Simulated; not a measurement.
# TiO2: F on a O site, part 2 of 4

What does F on a O site do to the electrons of TiO2 (C2/m host)? The defect is relaxed in a supercell and its densities are compared with the perfect crystal's.

DFT PBE, scalar-relativistic, plane waves, PAW. Earlier steps stand in the parts before.

## 4. The neutral defect

input.yaml

```yaml
crystal:
  lattice:
    - [0.0, -7.533873, 0.0]
    - [-4.225251, -1.883468, -6.328967]
    - [8.081903, -1.883468, -6.328967]
  atoms:
    - { symbol: Ti, position: [0.1797383882, 0.831294558, 0.4477523237] }
    - { symbol: Ti, position: [0.6803700279, 0.8334039139, 0.4468925108] }
    - { symbol: Ti, position: [0.4282407651, 0.3406447581, 0.94625586] }
    - { symbol: Ti, position: [0.9279739608, 0.3408988371, 0.9465379935] }
    - { symbol: Ti, position: [0.1808690473, 0.5357035568, 0.7399135105], spin: 0.2 }
    - { symbol: Ti, position: [0.4266759558, 0.0439615496, 0.2452631438] }
    - { symbol: Ti, position: [0.6765959603, 0.5457893566, 0.7451575969] }
    - { symbol: Ti, position: [0.9275254963, 0.0434974716, 0.2457537301] }
    - { symbol: Ti, position: [0.0698927251, 0.653011017, 0.0668548877], spin: 0.2 }
    - { symbol: Ti, position: [0.5705320242, 0.6660171823, 0.0515396849] }
    - { symbol: Ti, position: [0.327075095, 0.1579441664, 0.5509799351] }
    - { symbol: Ti, position: [0.8161098769, 0.1651255018, 0.5540292606] }
    - { symbol: Ti, position: [0.0707128379, 0.9748949577, 0.7425983473], spin: 0.2 }
    - { symbol: Ti, position: [0.3282895157, 0.452090522, 0.2555302026] }
    - { symbol: Ti, position: [0.5716031857, 0.9590491199, 0.7554576128] }
    - { symbol: Ti, position: [0.8184314276, 0.4524043245, 0.2563398843] }
    - { symbol: F, position: [0.0871210737, 0.7689693923, 0.878716183], spin: 0.2 }
    - { symbol: O, position: [0.3437392344, 0.2558580315, 0.3737727288] }
    - { symbol: O, position: [0.5911989938, 0.7611277717, 0.8752018023] }
    - { symbol: O, position: [0.8417618934, 0.2556207063, 0.3742601408] }
    - { symbol: O, position: [0.1762680809, 0.007618949, 0.2872747682] }
    - { symbol: O, position: [0.6760282502, 0.0089554769, 0.2857838258] }
    - { symbol: O, position: [0.4223454419, 0.5180261162, 0.7872778591] }
    - { symbol: O, position: [0.9250654615, 0.5163197022, 0.7863315679] }
    - { symbol: O, position: [0.0015081681, 0.86068576, 0.1336309624] }
    - { symbol: O, position: [0.5010821618, 0.8631195853, 0.1328130344] }
    - { symbol: O, position: [0.2547794836, 0.3611342316, 0.630000888] }
    - { symbol: O, position: [0.7476812667, 0.3636823619, 0.6337764982] }
    - { symbol: O, position: [0.1558160769, 0.7438525289, 0.629957045] }
    - { symbol: O, position: [0.4046363661, 0.2427619017, 0.1263543041] }
    - { symbol: O, position: [0.6584589803, 0.7420819541, 0.6254453246] }
    - { symbol: O, position: [0.9106867235, 0.2412325178, 0.1258278212] }
    - { symbol: O, position: [0.0840353999, 0.0951469391, 0.5660926408] }
    - { symbol: O, position: [0.3362943249, 0.5917185351, 0.0648094473] }
    - { symbol: O, position: [0.587077264, 0.091275874, 0.5627834287] }
    - { symbol: O, position: [0.835774992, 0.5906263628, 0.0644540733] }
    - { symbol: O, position: [0.2517890284, 0.6318921188, 0.3701720232] }
    - { symbol: O, position: [0.7468591102, 0.633552262, 0.3681363403] }
    - { symbol: O, position: [0.4947809947, 0.1423219681, 0.8652579121] }
    - { symbol: O, position: [1.0011548597, 0.142385296, 0.8633374798] }
    - { symbol: O, position: [0.1606722875, 0.4198458645, 0.9361028119] }
    - { symbol: O, position: [0.4122358266, 0.9098009629, 0.4385616105] }
    - { symbol: O, position: [0.6631629365, 0.4106323114, 0.9366756162] }
    - { symbol: O, position: [0.914651233, 0.9059622615, 0.4368232062] }
    - { symbol: O, position: [0.0730045852, 0.4903554001, 0.2178536168] }
    - { symbol: O, position: [0.5747654062, 0.4859926043, 0.21490692] }
    - { symbol: O, position: [0.3268652332, 0.9841325308, 0.7123574703] }
    - { symbol: O, position: [0.8237872139, 0.9865361921, 0.713988032] }
magnetization:
  spin_polarized: true
basis:
  ecutwfc: 420
  fft_grid_basis: typed
kpoints:
  mp_grid: { grid: [2, 2, 1] }
hamiltonian:
  xc: pbe
  pseudopotentials: { kind: paw }
scf:
  occupations: { method: gaussian, width: 0.05 }
output:
  forces: true
  stress: false
  eigenvalues: true
  bader: true
  write_density: true
  volumetric_format: npy
  populations: true
```

Launch:

```console
$ dft run input.yaml --threads 4 --pin off --max-ram 10240MiB --backend cpu --events-out ev --progress --plain --runs-dir out
```

The program printed:

```text
Warning: RAYON_NUM_THREADS=4 ignored (pool sized by the plan → 4); use --threads N
Engine: dft, aarch64-unknown-linux-gnu
Pseudopotentials: kind: paw
Pseudopotential: Ti, paw, valence charge 12, recommended cutoff 420 eV (normal), Ti.paw
Pseudopotential: F, paw, valence charge 7, recommended cutoff 420 eV (normal), F.paw
Pseudopotential: O, paw, valence charge 6, recommended cutoff 420 eV (normal), O.paw
Functional definition: PBE
  parameter kappa = 0.804
  parameter beta = 0.06672455060314922
  exchange = pbe_x(kappa = kappa, mu = beta*pi^2/3)
  correlation = pbe_c(beta = beta)
Crystal: 48 atoms, lattice volume = 586.825 Å³
Basis set: ecut = 420 eV, 11453 PW (Γ), exchange–correlation on 108×108×144 points (8 copies of the dense FFT grid, shifted against one another)
Bands: 241, of which v1, the nominal top of the filled ones, is band 193 counted from 1 (192 counted from 0)
Symmetry: 1 space group operations
Space group: P1 (ITA 1), of the structure as read, at distance tolerance 8.4e-5 Å
Magnetic group: BNS 1.1 (UNI 1), of the structure as read, at distance tolerance 8.4e-5 Å
k-points: 4
Non-local potential: Ti, projectors of the file, l = 0: 3, l = 1: 2, l = 2: 3, l = 3: 1
Non-local potential: F, projectors of the file, l = 0: 2, l = 1: 2, l = 2: 1
Non-local potential: O, projectors of the file, l = 0: 2, l = 1: 2, l = 2: 1
PAW form: soft (Blöchl's): semilocal exchange-correlation on the pseudo side does not see the compensation charge
PAW one-centre angular grid: Ti, 590 points (default); XC on 64 Gauss nodes
PAW one-centre angular grid: F, 110 points (default); XC on 64 Gauss nodes
PAW one-centre angular grid: O, 110 points (default); XC on 64 Gauss nodes
Initial density: superposition of atomic densities (chi_scale 0.1, normalization cell, long waves kept (reshape's long-wave potential 0.38 eV rms))
Starting moments: Σ|m| = 0.8 μB on 4 of 48 sites
Initial wavefunctions: pseudopotential atomic-orbital guess
Functional: x = pbe(κ = 0.804, μ = 0.2195149727645171), c = pbe(β = 0.06672455060314922)
SCF iter   1: F=—  HF=-58464.167108 eV  |F-HF|=—  |Δ(HF+E_count)|=         —  Δρ=5.49e-2 (↑5.49e-2 ↓5.24e-2)  dr2=9.43e1  dr2_m=8.52e-2  M=0.002 μB ∫|m|=0.174 μB  β_m=0.30  ethr=3.10e-3  ⟨swp⟩=6.0  Hψ=7267  notcnv=0  defer=6
Mixer restart at iter 1: flushing history
preconditioner: auto → Resta (q_TF=auto, 2.543 Å⁻¹)  ε∞=7.3  [insulator: Δε(μ)=0.131 eV  Ē_g=9.818 eV  σ=0.050 eV  W_gap=0.93  n_scr=158 (ndim 8)  ℏωp=24.6 eV  f_vac=0.047  D(μ)=2.51/eV (n_scr^D=6)  ε∞_Penn≈7.3]
spin=Collinear: Resta preconditioning applied to the charge; magnetization (m = ρ↑ − ρ↓) channel mixes plain (no charge-response kernel on spin).
SCF iter   2: F=—  HF=-58461.695706 eV  |F-HF|=—  |Δ(HF+E_count)|=    2.47e0  Δρ=2.12e-2 (↑2.12e-2 ↓2.12e-2)  dr2=1.72e1  dr2_m=5.16e-2  M=0.007 μB ∫|m|=0.092 μB  β_m=0.35  ethr=3.10e-3  ⟨swp⟩=3.5  Hψ=4098  notcnv=0  defer=271
[... 13 lines left out ...]
SCF iter  16: F=—  HF=-58461.012808 eV  |F-HF|=—  |Δ(HF+E_count)|=   1.41e-6  Δρ=6.43e-6 (↑6.43e-6 ↓6.42e-6)  dr2=1.28e-6  dr2_m=4.02e-11  M=0.000 μB ∫|m|=0.000 μB  β_m=0.64  ethr=6.39e-10  ⟨swp⟩=2.0  Hψ=2956  notcnv=0  defer=280
SCF iter  17: F=—  HF=-58461.012808 eV  |F-HF|=—  |Δ(HF+E_count)|=   1.67e-7  Δρ=3.23e-6 (↑3.22e-6 ↓3.23e-6)  dr2=3.17e-7  dr2_m=1.09e-11  M=0.000 μB ∫|m|=0.000 μB  β_m=0.61  ethr=3.34e-10  ⟨swp⟩=2.0  Hψ=2654  notcnv=0  defer=280
SCF iter  18: F=-58461.012808 eV  HF=-58461.012808 eV  |F-HF|=2.51e-8  |Δ(HF+E_count)|=   6.22e-8  Δρ=1.64e-6 (↑1.64e-6 ↓1.63e-6)  dr2=8.97e-8  dr2_m=2.54e-12  M=0.000 μB ∫|m|=0.000 μB  ethr=2.60e-11  ⟨swp⟩=10.8  Hψ=9082  notcnv=0
SCF 1 converged in 18 iterations: F = -58461.012808 eV  dr2 = 8.97e-8
WARN: the starting moments were not kept: the SCF closed with an absolute magnetisation of 4.0e-6 μB, where they sum to 0.8 μB in size (4 sites). That is at most 0.1 of that sum. Measured as dr2_m measures the in/out step, that magnetisation stands 5.3e-13 eV from none, at or under the dr2_threshold of 1.0e-7 eV: it is no larger than a step whose dr2_m would equal this threshold. The system may hold no moment; this SCF shows only that its start led to no more than that. To try another start: raise the starting moments (crystal.atoms[].spin, magnetization.per_species, magnetization.initial_magnetization, or on a non-collinear deck that types none of these the spinor_matrix: blocks that start its atoms; where the total moment is fixed, keep their sum and leave initial_magnetization as it is; typed ones take the place of any that the run laid by itself, positive ones on a crystal's lanthanoids without a Hubbard term where scf.initial_density.shell_occupations: [] is typed) or, if the notice of its spin-set hold's release reads "site moments contracting" or "site moments show no strong build", lengthen the hold (scf.mixing.spin_hold: { on: { confirm: 4 } }). Each may lead to a state that holds a moment. A second SCF, from the converged charge density, with the starting moments and any scf.initial_density.shell_occupations laid on it anew, would have followed, and was not run: the deck does not ask for one (magnetization.retry_lost_moments is false, the default). To let it run, set magnetization.retry_lost_moments: true and run the deck again, where that key's refused combinations let it; where memory then withholds it, that run's warning says so.
SCF converged after 18 iterations
Magnetization: 0.0000 μB (192.5000 up, 192.5000 down)
Absolute magnetization: 0.0000 μB (∫|ρ↑−ρ↓|, with the PAW one-centre terms)
Spin contamination: 0.0000 ħ² per cell (⟨S²⟩ above its minimum at these occupations)
Per-site moments (μB) at R_I (Å): [(1.0583806582416868e-7, 0.7286155459476483), (6.298214283120411e-8, 0.7324664285221452), (-6.82389487246039e-9, 0.7332050785609042), (6.597565607338665e-8, 0.7387142901096293), (8.004630338493592e-9, 0.7453442859496341), (2.879443142697485e-8, 0.7680278787414802), (1.094007701251812e-7, 0.7677128217973326), (8.818859479853613e-8, 0.771702886247622), (2.840044578092073e-8, 0.729932328363709), (7.989809995999021e-8, 0.7303711460647249), (1.3087942914740466e-7, 0.742350112609212), (5.7657630015553e-8, 0.7309906645824619), (-8.41837565446394e-8, 0.7606041381032076), (1.0684129187295345e-7, 0.7639519400165736), (1.769474911973886e-8, 0.7666243774838946), (1.0681205987665903e-7, 0.7644322578271608), (-1.0723206129441705e-7, 0.832888610497184), (-9.802526252656734e-9, 0.7639519400165736), (-1.7852324052610633e-8, 0.7716425439491743), (-1.1917441838217692e-8, 0.7644322578271608), (-1.4066777731390412e-8, 0.8002170591666177), (-6.278850103129116e-9, 0.8012077313806534), (-7.416660329319997e-8, 0.7999571034610983), (-7.732821946042798e-8, 0.799715101046082), (-1.4438183781186985e-7, 0.729932328363709), (-1.6124103210742713e-8, 0.7303711460647249), (-1.0388089009556099e-7, 0.742350112609212), (-2.7487942480322185e-8, 0.7309906645824619), (-1.1674377996939534e-7, 0.773098015783633), (5.478001893954483e-9, 0.7716588239565968), (-2.6313946811421458e-8, 0.7677128217973326), (1.5608321184307195e-9, 0.771702886247622), (-6.212970531648342e-8, 0.8114255470229937), (-5.662514471745127e-8, 0.8023137561741989), (-9.714740978597628e-9, 0.7940598002592056), (-5.428112547925143e-8, 0.8024286522513805), (-3.429230471655366e-8, 0.7286155459476483), (-2.9388782853000022e-8, 0.7324664285221452), (2.0391698200112994e-8, 0.7332050785609042), (-9.054387228308634e-8, 0.7387142901096293), (-4.490449231288151e-8, 0.8151638493564316), (-1.8757455606411467e-8, 0.8146021069114089), (4.9982122856020034e-9, 0.8069331081828267), (-1.9264992808558254e-8, 0.8093037583275826), (-9.117010127181819e-8, 0.7874808815150712), (-2.7094173388450835e-8, 0.7854272464478522), (-5.3432961331640104e-8, 0.790353715835067), (-5.131476343029028e-8, 0.7903267395622956)]
Free energy (F): -58461.012808 eV
Harris-Foulkes:  -58461.012808 eV  (|F-HF|=2.51e-8)
Internal energy: -58461.008656 eV  (E = F + TS)
E sigma→0 (E₀):  -58461.010732 eV
Entropy (-TS):   -0.004153 eV (-0.087 meV/atom)
Fermi energy:    8.991708 eV
--- Per-component energies (eV) ---
  E_band       = -3998.220340
  E_kinetic    = 9990.995724
  E_local      = -32253.838887  (includes V_loc(G=0)·N_el)
  E_nonlocal   = 1607.939580
  E_hartree    = 12744.861101
  E_xc         = -3939.373702
  E_vxc        = -4988.194313  (∫ρ·V_xc dr)
  E_paw        = -21823.354999  (= ΣΔE_a)
  E_vpaw       = -3844.918581  (= ΣTr[D̂ρ^β])
  E_aug_tail   = 0.080157  (compensation charges beyond the density's cutoff)
  E_ewald      = -24788.317629
  E_smearing   = -0.004153  (= −TS)
  E_closure    = -0.000000  (closes the sum)
  Σ components = -58461.012808   (vs F -58461.012808, Δ=0.00e0)
--- Forces (eV/Å), atoms counted from 1 ---
  atom   1  Ti    -0.02515397     0.00133786     0.00772229
  atom   2  Ti    -0.01640086     0.00002914    -0.00135710
  atom   3  Ti     0.02028934    -0.00721755     0.00476426
  atom   4  Ti     0.00382504     0.00829575    -0.00097377
  atom   5  Ti    -0.00180707     0.00193017     0.01608504
  atom   6  Ti     0.01218824    -0.00228157    -0.00846711
  atom   7  Ti    -0.00054304    -0.00514229     0.00728255
  atom   8  Ti     0.02345778     0.00335708    -0.00635978
  atom   9  Ti     0.00854225     0.00591389    -0.00688942
  atom  10  Ti    -0.00612304    -0.00610107    -0.00675367
  atom  11  Ti    -0.01024138     0.00378871     0.00342363
  atom  12  Ti    -0.00200295     0.00123167    -0.00198466
  atom  13  Ti    -0.02518908     0.00849475    -0.01925829
  atom  14  Ti     0.00987939    -0.00528116     0.00479015
  atom  15  Ti    -0.00572884    -0.00401777    -0.00274498
  atom  16  Ti     0.00499905     0.00905701    -0.01434176
  atom  17  F      0.00035786    -0.00285087     0.00823709
  atom  18  O     -0.00029252     0.00174602    -0.00614978
  atom  19  O      0.01430276    -0.00344346    -0.00422101
  atom  20  O      0.00120023    -0.00129105     0.00258955
  atom  21  O      0.00087477     0.00681969     0.00436310
  atom  22  O      0.00081501    -0.00377503     0.00235036
  atom  23  O     -0.00526059     0.00701468    -0.00009443
  atom  24  O     -0.00506243    -0.00744876     0.00164049
  atom  25  O      0.00099292    -0.00372882     0.01299183
  atom  26  O      0.00081771    -0.00008883     0.01864380
  atom  27  O     -0.00261454    -0.00010063    -0.01693345
  atom  28  O      0.00013104    -0.00124103    -0.01120917
  atom  29  O      0.01536580    -0.00158813     0.00377565
  atom  30  O     -0.02380912    -0.00079354     0.00038926
  atom  31  O      0.01728414     0.00124070     0.00427524
  atom  32  O     -0.02131314    -0.00029372     0.00622453
  atom  33  O      0.00070508    -0.00337068     0.00139974
  atom  34  O     -0.00206560     0.01399437     0.00470413
  atom  35  O     -0.00167712    -0.00053140    -0.00078392
  atom  36  O     -0.00607015    -0.00646947     0.00618267
  atom  37  O      0.00176146    -0.00231486    -0.00085952
  atom  38  O     -0.00159194     0.00104928     0.02167391
  atom  39  O      0.00513780    -0.00346134    -0.01581564
  atom  40  O      0.00847214    -0.00274327    -0.01047299
  atom  41  O      0.00409837     0.00477566     0.00364755
  atom  42  O      0.00060120     0.00219145    -0.00960897
  atom  43  O     -0.00018201     0.00167461     0.00654797
  atom  44  O     -0.00188180    -0.00657677    -0.01178646
  atom  45  O     -0.00804652    -0.00544998     0.00135647
  atom  46  O     -0.00261495     0.00436952     0.00239775
  atom  47  O      0.00464609     0.00091062    -0.00001961
  atom  48  O      0.01498156    -0.00161890    -0.00043139
  max |Σ_I F_I| component: 5.78e-5 eV/Å
--- Band table (eV; the first three rows and the last of 8) ---
[... 4 lines left out ...]
--- Löwdin populations: 48 sites ---
  site symbol       q [e]    m [muB]
     0     Ti     10.6644     0.0000
     1     Ti     10.6633     0.0000
     2     Ti     10.6722    -0.0000
     3     Ti     10.6676     0.0000
     4     Ti     10.6594     0.0000
     5     Ti     10.6469     0.0000
     6     Ti     10.6567     0.0000
     7     Ti     10.6452     0.0000
     8     Ti     10.6542     0.0000
     9     Ti     10.6674     0.0000
    10     Ti     10.6787     0.0000
    11     Ti     10.6822     0.0000
    12     Ti     10.6420    -0.0000
    13     Ti     10.6523     0.0000
    14     Ti     10.6632     0.0000
    15     Ti     10.6536     0.0000
    16      F      7.4756    -0.0000
    17      O      6.6322    -0.0000
    18      O      6.6388    -0.0000
    19      O      6.6374    -0.0000
    20      O      6.6586    -0.0000
    21      O      6.6618    -0.0000
    22      O      6.6639    -0.0000
    23      O      6.6660    -0.0000
    24      O      6.5448    -0.0000
    25      O      6.5401    -0.0000
    26      O      6.5350    -0.0000
    27      O      6.5456    -0.0000
    28      O      6.6604    -0.0000
    29      O      6.6517     0.0000
    30      O      6.6387    -0.0000
    31      O      6.6527    -0.0000
    32      O      6.6743    -0.0000
    33      O      6.7068    -0.0000
    34      O      6.6851    -0.0000
    35      O      6.7074    -0.0000
    36      O      6.5425    -0.0000
    37      O      6.5439    -0.0000
    38      O      6.5481     0.0000
    39      O      6.5485    -0.0000
    40      O      6.7150    -0.0000
    41      O      6.7141    -0.0000
    42      O      6.7038     0.0000
    43      O      6.7087    -0.0000
    44      O      6.6329    -0.0000
    45      O      6.6421    -0.0000
    46      O      6.6486    -0.0000
    47      O      6.6500    -0.0000
  spilling = 0.003261 (of n_electrons = 385.000000)
--- Bader charges: 48 sites ---
  site symbol  charge [e]  shift [e]    m [muB]
     0     Ti      2.2323     0.0056     0.0000
     1     Ti      2.2391     0.0055     0.0000
     2     Ti      2.2286     0.0053     0.0000
     3     Ti      2.2324     0.0052     0.0000
     4     Ti      2.2284     0.0054     0.0000
     5     Ti      2.2547     0.0044     0.0000
     6     Ti      2.2449     0.0044     0.0000
     7     Ti      2.2566     0.0042     0.0000
     8     Ti      2.2408     0.0058     0.0000
     9     Ti      2.2363     0.0057     0.0000
    10     Ti      2.2273     0.0052     0.0000
    11     Ti      2.2171     0.0056     0.0000
    12     Ti      2.2472     0.0045     0.0000
    13     Ti      2.2528     0.0046     0.0000
    14     Ti      2.2385     0.0046     0.0000
    15     Ti      2.2503     0.0047     0.0000
    16      F     -0.7538     0.0002     0.0000
    17      O     -1.1367     0.0026     0.0000
    18      O     -1.1401     0.0025     0.0000
    19      O     -1.1414     0.0026     0.0000
    20      O     -1.1421     0.0018     0.0000
    21      O     -1.1449     0.0017     0.0000
    22      O     -1.1493     0.0018     0.0000
    23      O     -1.1510     0.0018     0.0000
    24      O     -1.0290     0.0046     0.0000
    25      O     -1.0300     0.0047     0.0000
    26      O     -1.0339     0.0051     0.0000
    27      O     -1.0364     0.0046     0.0000
    28      O     -1.1506     0.0022     0.0000
    29      O     -1.1480     0.0022     0.0000
    30      O     -1.1363     0.0024     0.0000
    31      O     -1.1478     0.0022     0.0000
    32      O     -1.1975     0.0017     0.0000
    33      O     -1.2090     0.0013     0.0000
    34      O     -1.2007     0.0017     0.0000
    35      O     -1.2095     0.0013     0.0000
    36      O     -1.0313     0.0047     0.0000
    37      O     -1.0326     0.0046     0.0000
    38      O     -1.0383     0.0046     0.0000
    39      O     -1.0364     0.0046     0.0000
    40      O     -1.2160     0.0011     0.0000
    41      O     -1.2143     0.0011     0.0000
    42      O     -1.2098     0.0013     0.0000
    43      O     -1.2073     0.0013     0.0000
    44      O     -1.1333     0.0022     0.0000
    45      O     -1.1362     0.0021     0.0000
    46      O     -1.1411     0.0020     0.0000
    47      O     -1.1425     0.0020     0.0000
  estimated error of the sums over rays = 5.9e-4 e
```

Run time: 2.9 min. Hardware: 4 threads of Arm Neoverse V2, shared host; peak memory 3 GiB.

Density of the defect cell less that of the perfect one in a lattice plane of the grid's cell (edges 7.84 and 10.44 Å, at 0.070 of the third edge), which holds Ti and F and O.

Ten even steps from ' ' (-2.51 e/Å³) to '@' (4.64 e/Å³):
```
------------------------------------
--------------------------==@@++----
------==------------------::**==----
::------------------------------..  
++++----------------------------  ::
##++------------------------------++
------------------------------------
----==------------------------------
--::--------------------------------
------------------------------------
------------------------------------
------------------------------------
------------------------------------
------------------------------------
------------------------------------
------------------------------------
------------------------------------
--------------------==****----------
----------------------==::..--------
----------------------::  ..--------
```
Columns run along the first of these edges and rows up along the second, over one cell in 18 and 20 even steps from the bottom left corner. Atoms in the plane (fractional): Ti at (0.65, 0.07), Ti at (0.97, 0.74), F at (0.77, 0.88), O at (0.10, 0.57), O at (0.49, 0.22).

(Part 2 of 4 ends here.)
